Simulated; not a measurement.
## KLuO3: the effect of functional

Crystal: KLuO3.

```
CELL_PARAMETERS angstrom
4.37563 0.00000 0.00000
0.00000 4.37563 0.00000
0.00000 0.00000 4.37563
ATOMIC_POSITIONS crystal
Lu 0.50000 0.50000 0.50000
K 0.00000 0.00000 0.00000
O 0.00000 0.50000 0.50000
O 0.50000 0.00000 0.50000
O 0.50000 0.50000 0.00000
```

The cell comes from a database or a generator and needn't be the stable form of this composition.

Alike in all runs:

| Property | Result |
| --- | --- |
| Program | unnamed code |
| Task | band structure |
| Potentials or basis | built-in PAW |
| k mesh | 6 × 6 × 6 |
| Occupations | fermi-dirac, width 0.05 eV |
| Spin | no spin polarisation |

| functional | cutoff | pressure (GPa) |
| --- | --- | --- |
| LDA | 420 eV (not typed: the program's choice for these potentials) | ? |
| PBEsol | 420 eV (not typed: the program's choice for these potentials) | -6.1 |
| r2SCAN | 500 eV (not typed: the program's choice for these potentials) | -5.6 |

Task: What does the run with functional LDA give?

Result: Pressure -9.6 GPa.

Caveats: the PAW data sets come from PBE, with cores solved anew for the run's functional, which leaves a small shift of forces and pressure.

Wall-clock times with 5 atoms in the input: PBEsol band structure, 6.3 s; LDA band structure, 8.6 s; r2SCAN band structure, 14 s. They ran on 2 threads of Arm Neoverse V1. This isn't a like-for-like benchmark. The hosts were shared, and the program was a development build.
